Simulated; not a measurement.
# CH3Ga (singlet): trial inputs and their diagnosis

2 inputs are run for CH3Ga (singlet) as typed; the log has to tell whether the result can be used and what must change.

Computed with an electronic-structure code, Gaussian basis. Level: the settings change from run to run.

20 further runs of the same task are left out: 2 for a known fault of the program, 7 that didn't finish, 11 set aside as unsound or not needed. Runs told in other sessions of the task aren't counted.

## 1. The system

The geometry is a PBE0/def2-TZVP stationary point (not a proven minimum) of the parent state, kept for this charge and spin. No spin-orbit coupling is included. The filled d shell of Ga may be among the frozen orbitals whatever the setting's name suggests.

5 atoms, charge 0, spin multiplicity 1.

Atoms are counted from 1 here; the program's logs count them from 0.

Bond lengths: C1–Ga2 1.914 Å, C1–H3 1.085 Å, Ga2–H4 1.568 Å, Ga2–H5 1.562 Å. Angles: Ga2–C1–H3 154.1°, C1–Ga2–H4 118.8°, C1–Ga2–H5 118.2°, H4–Ga2–H5 123.0°.

## 2. Try 1

Input file in.yaml:

```yaml
crystal:
  periodic: [false, false, false]
  atoms:
    - {symbol: C, position_ang: [0.000000, -0.088918, 1.623428]}
    - {symbol: Ga, position_ang: [0.000000, 0.009148, -0.287682]}
    - {symbol: H, position_ang: [0.000000, 0.334283, 2.622499]}
    - {symbol: H, position_ang: [0.000000, 1.420032, -0.970828]}
    - {symbol: H, position_ang: [0.000000, -1.327540, -1.096565]}
basis:
  gaussian: {orbitals: STO-3G}
correlation: {method: fic_mrcisd_q, electrons: valence, active_space: {window: {electrons: 2, orbitals: 2}, states: [{multiplicity: 1, weights: [1, 1]}], root: 5}}
scf: {lower_state_search: off}
```

On the command line:

```bash
> dft run in.yaml --threads 1 --pin off --events-out ev --progress --plain --max-ram 2393MiB
```

Output:

```text
Error: the active space averages no state 5, counted from zero
```

Run time: 0.03 s. Hardware: 1 thread of Intel Xeon 6975P-C, shared host.

What is wrong: The run was refused. The root asked for lies beyond the states averaged. To mend it, average more states or name a lower root.

## 3. Try 2

Input file in.yaml:

```yaml
crystal:
  periodic: [false, false, false]
  atoms:
    - {symbol: C, position_ang: [0.000000, -0.088918, 1.623428]}
    - {symbol: Ga, position_ang: [0.000000, 0.009148, -0.287682]}
    - {symbol: H, position_ang: [0.000000, 0.334283, 2.622499]}
    - {symbol: H, position_ang: [0.000000, 1.420032, -0.970828]}
    - {symbol: H, position_ang: [0.000000, -1.327540, -1.096565]}
basis:
  gaussian: {orbitals: 6-31G}
correlation: {active_space: {ras: {orbitals: [10, 0, 24], electrons: 17, max_holes: 2, max_particles: 2}, fixed_orbitals: true}}
output: {forces: true}
```

The command is unchanged.

Output:

```text
Functional definition: HF
  name "HF"
  cite "Fock, Z. Phys. 61, 126 (1930) doi:10.1007/BF01340294"
  parent pbe
  exchange = exact_x
  correlation = 0
475 factors; integrals over basis functions are off by at most 6.2e-4 eV
mean field evaluation 1: about -53397.1349 eV, gradient 1.3e1 eV
mean field evaluation 2: about -53397.1590 eV, gradient 1.3e1 eV
mean field evaluation 4: about -53397.9815 eV, gradient 2.4e0 eV
mean field evaluation 8: about -53398.0011 eV, gradient 1.8e-1 eV
mean field evaluation 16: about -53397.2426 eV, gradient 3.0e-2 eV
mean field evaluation 32: about -53395.7639 eV, gradient 1.5e1 eV
mean field -53398.00161035 eV, -1962.3403647148 hartree, gradient 4.5e-6 eV, S^2 0.000000; 6 other end points of the search recorded, 0 dependent functions left out
reference -53398.00161035 eV, -1962.3403647148 hartree; 20, 20 occupied and 24, 24 virtual orbitals, 475 factors
Error: 17 electrons in 34 orbitals form no window around the highest filled level of the reference
```

Wall time 0.54 s (1 thread of Intel Xeon 6975P-C, shared host).

Diagnosis: The run stopped with an error. The electron count of the restricted space is wrong. Fix: count the correlated electrons again.

## 4. How the runs ended

| try | level | ended | cause | time |
| --- | --- | --- | --- | --- |
| 1 | MRCISD+Q(2,2)/STO-3G | refused | the root asked for lies beyond the states averaged | 0.03 s |
| 2 | CISD/6-31G | stopped by an error | the electron count of the restricted space is wrong | 0.54 s |

1 refused, 1 stopped by an error.
